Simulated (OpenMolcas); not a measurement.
# Re³⁺ among point charges: CASSCF and CASPT2 levels and susceptibility, part 2 of 2

Aim: the splitting of the states of Re³⁺ in the field of 6 point charges, its lowest levels with spin-orbit coupling and its magnetic susceptibility.

OpenMolcas 26.06; ANO-RCC-VTZP, DKH2, active space 4 electrons in 5 orbitals (5d), orbitals: per spin and parity. Surroundings: 6 point charges of -1.7 e arranged as an octahedron (Oh), 2.25 Å from the ion.

**7. CASPT2: IPEA 0.25, imaginary shift 0.1 (closed shells correlated: 5s 5p)**

a.inp

```
>>> COPY JOB001 $Project.JobIph
&CASPT2
Multistate=5 1 2 3 4 5
NoMult
Frozen=14 16
IPEA=0.25
Imaginary=0.1
MaxIter=60
WThr=0.0 0.3 0.05
PrWF=0.5
NoMix
>>> COPY JOB002 $Project.JobIph
&CASPT2
Multistate=45 1 2 3 4 5 6 7 8 9 10 11 12 13 14 15 16 17 18 19 20 21 22
23 24 25 26 27 28 29 30 31 32 33 34 35 36 37 38 39 40 41 42 43 44 45
NoMult
Frozen=14 16
IPEA=0.25
Imaginary=0.1
MaxIter=60
WThr=0.0 0.3 0.05
PrWF=0.5
NoMix
>>> COPY JOB003 $Project.JobIph
&CASPT2
Multistate=50 1 2 3 4 5 6 7 8 9 10 11 12 13 14 15 16 17 18 19 20 21 22
23 24 25 26 27 28 29 30 31 32 33 34 35 36 37 38 39 40 41 42 43 44 45 46
47 48 49 50
NoMult
Frozen=14 16
IPEA=0.25
Imaginary=0.1
MaxIter=60
WThr=0.0 0.3 0.05
PrWF=0.5
NoMix
```

Output:

```text
Orbital specifications:
      -----------------------

      Symmetry species                           1   2
                                                ag  au
      Frozen orbitals                           14  16
      Inactive orbitals                          1   3
      Active orbitals                            5   0
      Secondary orbitals                        31  34
      Deleted orbitals                           0   0
      Number of basis functions                 51  53
Type of calculation                        SS-CASPT2
      Fock operator                              state-specific
      IPEA shift                                 0.25
      Real shift                                 0.00
      Imaginary shift                            0.10
      The input orbitals will be transformed to quasi-canonical
Reference energy:      -16682.0209378309
      E2 (Non-variational):      -0.2765068241
      Shift correction:          -0.0001034220
      E2 (Variational):          -0.2766102462
      Total energy:          -16682.2975480770
      Residual norm:              0.0000002313
      Reference weight:           0.95562
      Contributions to the CASPT2 correlation energy
      Active & Virtual Only:         -0.0309411381
      One Inactive Excited:          -0.1312174187
      Two Inactive Excited:          -0.1143482674
Reference energy:      -16682.0209378309
      E2 (Non-variational):      -0.2764824855
      Shift correction:          -0.0001033884
      E2 (Variational):          -0.2765858739
      Total energy:          -16682.2975237048
      Residual norm:              0.0000001126
      Reference weight:           0.95563
      Contributions to the CASPT2 correlation energy
      Active & Virtual Only:         -0.0309411179
      One Inactive Excited:          -0.1311925360
      Two Inactive Excited:          -0.1143488317
::    CASPT2 Root  1     Total energy: -16682.29754808
::    CASPT2 Root  2     Total energy: -16682.29752370
::    CASPT2 Root  3     Total energy: -16682.26430533
::    CASPT2 Root  4     Total energy: -16682.26431098
::    CASPT2 Root  5     Total energy: -16682.26343557
Orbital specifications:
      -----------------------

      Symmetry species                           1   2
                                                ag  au
      Frozen orbitals                           14  16
      Inactive orbitals                          1   3
      Active orbitals                            5   0
      Secondary orbitals                        31  34
      Deleted orbitals                           0   0
      Number of basis functions                 51  53
Type of calculation                        SS-CASPT2
      Fock operator                              state-specific
      IPEA shift                                 0.25
      Real shift                                 0.00
      Imaginary shift                            0.10
      The input orbitals will be transformed to quasi-canonical
Reference energy:      -16681.9701766444
      E2 (Non-variational):      -0.2851497488
      Shift correction:          -0.0001399650
      E2 (Variational):          -0.2852897138
      Total energy:          -16682.2554663582
      Residual norm:              0.0000009260
      Reference weight:           0.95183
      Contributions to the CASPT2 correlation energy
      Active & Virtual Only:         -0.0405826151
      One Inactive Excited:          -0.1288084252
      Two Inactive Excited:          -0.1157587084
Reference energy:      -16681.9701766443
      E2 (Non-variational):      -0.2851477062
      Shift correction:          -0.0001485959
      E2 (Variational):          -0.2852963021
      Total energy:          -16682.2554729464
      Residual norm:              0.0000000855
      Reference weight:           0.95165
      Contributions to the CASPT2 correlation energy
      Active & Virtual Only:         -0.0406277594
      One Inactive Excited:          -0.1287683732
      Two Inactive Excited:          -0.1157515736
::    CASPT2 Root  1     Total energy: -16682.25546636
::    CASPT2 Root  2     Total energy: -16682.25547295
::    CASPT2 Root  3     Total energy: -16682.25547275
::    CASPT2 Root  4     Total energy: -16682.23040010
::    CASPT2 Root  5     Total energy: -16682.23006943
::    CASPT2 Root  6     Total energy: -16682.23233505
::    CASPT2 Root  7     Total energy: -16682.23236975
::    CASPT2 Root  8     Total energy: -16682.23240324
::    CASPT2 Root  9     Total energy: -16682.22848615
::    CASPT2 Root 10     Total energy: -16682.22852520
::    CASPT2 Root 11     Total energy: -16682.22868458
::    CASPT2 Root 12     Total energy: -16682.22333318
::    CASPT2 Root 13     Total energy: -16682.21987009
::    CASPT2 Root 14     Total energy: -16682.20816817
::    CASPT2 Root 15     Total energy: -16682.20799098
::    CASPT2 Root 16     Total energy: -16682.19985791
::    CASPT2 Root 17     Total energy: -16682.19986015
::    CASPT2 Root 18     Total energy: -16682.19977343
::    CASPT2 Root 19     Total energy: -16682.19492238
::    CASPT2 Root 20     Total energy: -16682.19489743
::    CASPT2 Root 21     Total energy: -16682.19500086
::    CASPT2 Root 22     Total energy: -16682.19024707
::    CASPT2 Root 23     Total energy: -16682.19029095
::    CASPT2 Root 24     Total energy: -16682.19024532
::    CASPT2 Root 25     Total energy: -16682.17670194
::    CASPT2 Root 26     Total energy: -16682.17670329
::    CASPT2 Root 27     Total energy: -16682.17679090
::    CASPT2 Root 28     Total energy: -16682.17947982
::    CASPT2 Root 29     Total energy: -16682.17944335
::    CASPT2 Root 30     Total energy: -16682.17641370
Orbital specifications:
      -----------------------

      Symmetry species                           1   2
                                                ag  au
      Frozen orbitals                           14  16
      Inactive orbitals                          1   3
      Active orbitals                            5   0
      Secondary orbitals                        31  34
      Deleted orbitals                           0   0
      Number of basis functions                 51  53
Type of calculation                        SS-CASPT2
      Fock operator                              state-specific
      IPEA shift                                 0.25
      Real shift                                 0.00
      Imaginary shift                            0.10
      The input orbitals will be transformed to quasi-canonical
Reference energy:      -16681.9318577004
      E2 (Non-variational):      -0.2898501892
      Shift correction:          -0.0001418500
      E2 (Variational):          -0.2899920392
      Total energy:          -16682.2218497395
      Residual norm:              0.0000007908
      Reference weight:           0.95056
      Contributions to the CASPT2 correlation energy
      Active & Virtual Only:         -0.0434321383
      One Inactive Excited:          -0.1303696696
      Two Inactive Excited:          -0.1160483813
Reference energy:      -16681.9318577004
      E2 (Non-variational):      -0.2896008234
      Shift correction:          -0.0001397124
      E2 (Variational):          -0.2897405358
      Total energy:          -16682.2215982361
      Residual norm:              0.0000007842
      Reference weight:           0.95076
      Contributions to the CASPT2 correlation energy
      Active & Virtual Only:         -0.0432037907
      One Inactive Excited:          -0.1303298280
      Two Inactive Excited:          -0.1160672047
::    CASPT2 Root  1     Total energy: -16682.22184974
::    CASPT2 Root  2     Total energy: -16682.22159824
::    CASPT2 Root  3     Total energy: -16682.22174062
::    CASPT2 Root  4     Total energy: -16682.22017104
::    CASPT2 Root  5     Total energy: -16682.22027395
::    CASPT2 Root  6     Total energy: -16682.20417264
::    CASPT2 Root  7     Total energy: -16682.19717645
::    CASPT2 Root  8     Total energy: -16682.19747227
::    CASPT2 Root  9     Total energy: -16682.19743119
::    CASPT2 Root 10     Total energy: -16682.19741993
::    CASPT2 Root 11     Total energy: -16682.19143364
::    CASPT2 Root 12     Total energy: -16682.19140418
::    CASPT2 Root 13     Total energy: -16682.19195185
::    CASPT2 Root 14     Total energy: -16682.18925606
::    CASPT2 Root 15     Total energy: -16682.18974351
::    CASPT2 Root 16     Total energy: -16682.16279348
::    CASPT2 Root 17     Total energy: -16682.16275086
::    CASPT2 Root 18     Total energy: -16682.16279450
::    CASPT2 Root 19     Total energy: -16682.15992091
::    CASPT2 Root 20     Total energy: -16682.15990507
::    CASPT2 Root 21     Total energy: -16682.15632638
::    CASPT2 Root 22     Total energy: -16682.14713325
::    CASPT2 Root 23     Total energy: -16682.14710669
::    CASPT2 Root 24     Total energy: -16682.14681595
::    CASPT2 Root 25     Total energy: -16682.15221332
::    CASPT2 Root 26     Total energy: -16682.15204116
::    CASPT2 Root 27     Total energy: -16682.15329371
::    CASPT2 Root 28     Total energy: -16682.13453454
::    CASPT2 Root 29     Total energy: -16682.13464295
::    CASPT2 Root 30     Total energy: -16682.13457439
```

This run took 28 s in all on 1 thread, shared host.

SS-CASPT2: lowest energy less the reference's lowest, -0.2766 hartree; reference weights 0.926 to 0.956.

States without spin-orbit coupling:

```csv
state,degeneracy,E (cm-1),free-ion L (%)
5E,2,0,D (100)
5T2,3,7356,D (100)
3T1,3,9232,H (50)
3T1,3,14302,H (44)
3E,2,14771,H (92)
3T2,3,15137,F (50)
3A2,1,16286,F (100)
1T2,3,16638,G (50)
1E,2,16968,I (76)
3A1,1,17046,G (100)
3E,2,19633,G (71)
1A1,1,20491,G (41)
3T1,3,21444,H (64)
1T2,3,21968,I (60)
1A2,1,22026,I (97)
3T2,3,22517,H (48)
1T1,3,23251,I (49)
3T1,3,23544,G (35)
1E,2,23711,D (53)
3E,2,25914,D (73)
3T2,3,26513,G (66)
3T2,3,26603,D (87)
3T1,3,28449,P (37)
1T2,3,29576,I (88)
```

With spin-orbit coupling:

```tsv
E (cm-1)	Degeneracy	Label	2S+1
0	1	A1	5
2880	3	T1	5
4730	2	E	5
5340	3	T2	5
6110	1	A2	5
10930	3	T2	5
11400	3	T1	5
11730	1	A1	5
12110	2	E	3
12330	1	A1	5
12710	3	T2	5
12870	3	T1	5
15030	2	E	3
15040	3	T1	3
15060	3	T2	3
18780	3	T1	3
19180	3	T2	3
20240	3	T1	3
20250	2	E	3
20550	1	A1	3
20560	3	T2	3
21980	3	T1	3
22330	2	E	3
22780	1	A2	3
```

Powder χT (cm³ K/mol): 0.00 at 2 K, 0.00 at 5 K, 0.00 at 10 K, 0.01 at 20 K, 0.02 at 50 K, 0.05 at 100 K, 0.07 at 150 K, 0.10 at 200 K, 0.12 at 250 K, 0.14 at 300 K.

A ligand-field fit to the states below 45000 cm-1 gives 10Dq = 7622 cm-1, B = 641 cm-1 and C = 2811 cm-1 (C/B = 4.38), with a deviation of 608 cm-1.

**8. The methods side by side**

A. CASSCF
B. SS-CASPT2, IPEA 0.25, imaginary shift 0.1 (closed shells correlated: 5s 5p)

```csv
method,ground state,first state of that spin (cm-1),first gap with spin-orbit (cm-1),χT at 300 K
A,5E,5T2 7339,2402.4,0.18
B,5E,5T2 7356,2875.5,0.14
```

**9. Results**

What follows sums up all 2 parts.

| quantity | value |
| --- | --- |
| method | SS-CASPT2, IPEA 0.25, imaginary shift 0.1 (closed shells correlated: 5s 5p) |
| spin-free ground state | 5E, 2-fold in its orbital part |
| first state of the same spin within the active space | 5T2 at 7360 cm⁻¹ |
| lowest level | 1-fold A1 |
| next level | 2875.5 cm⁻¹ |
| χT at 300 K | 0.14 cm³ K/mol |
| effective moment at 300 K | 1.07 μB |

Cost by method:

```csv
method,time of its own steps,time with the reference
A. CASSCF,26 s,26 s
"B. SS-CASPT2, IPEA 0.25, imaginary shift 0.1, +5s 5p",28 s,54 s
```

Times are of one thread on a shared host.

What this shows: The spin-free ground state (5E) comes to 100 % from free-ion D terms and keeps the highest spin of the shell. χT at 300 K is 0.14, against 3.01 cm³ K/mol for the spin alone, so spin-orbit coupling lowers it. An active space of the d shell alone favours high spin; real ions in strong fields can be low spin. A ligand-field fit to the states below 45000 cm-1 gives 10Dq = 7622 cm-1, B = 641 cm-1 and C = 2811 cm-1 (C/B = 4.38), with a deviation of 608 cm-1. CASPT2 does not keep the components of a term degenerate, and the means are used. An orbital doublet at a regular site is open to a Jahn-Teller distortion, which this geometry leaves out. The field of point charges can differ much from that of real complexes. With metal d orbitals alone active, the gaps between spin states are rough; where two lie within a few thousand cm-1, their order is open. Point charges carry no covalency, so the field is a model and not that of real ligands.
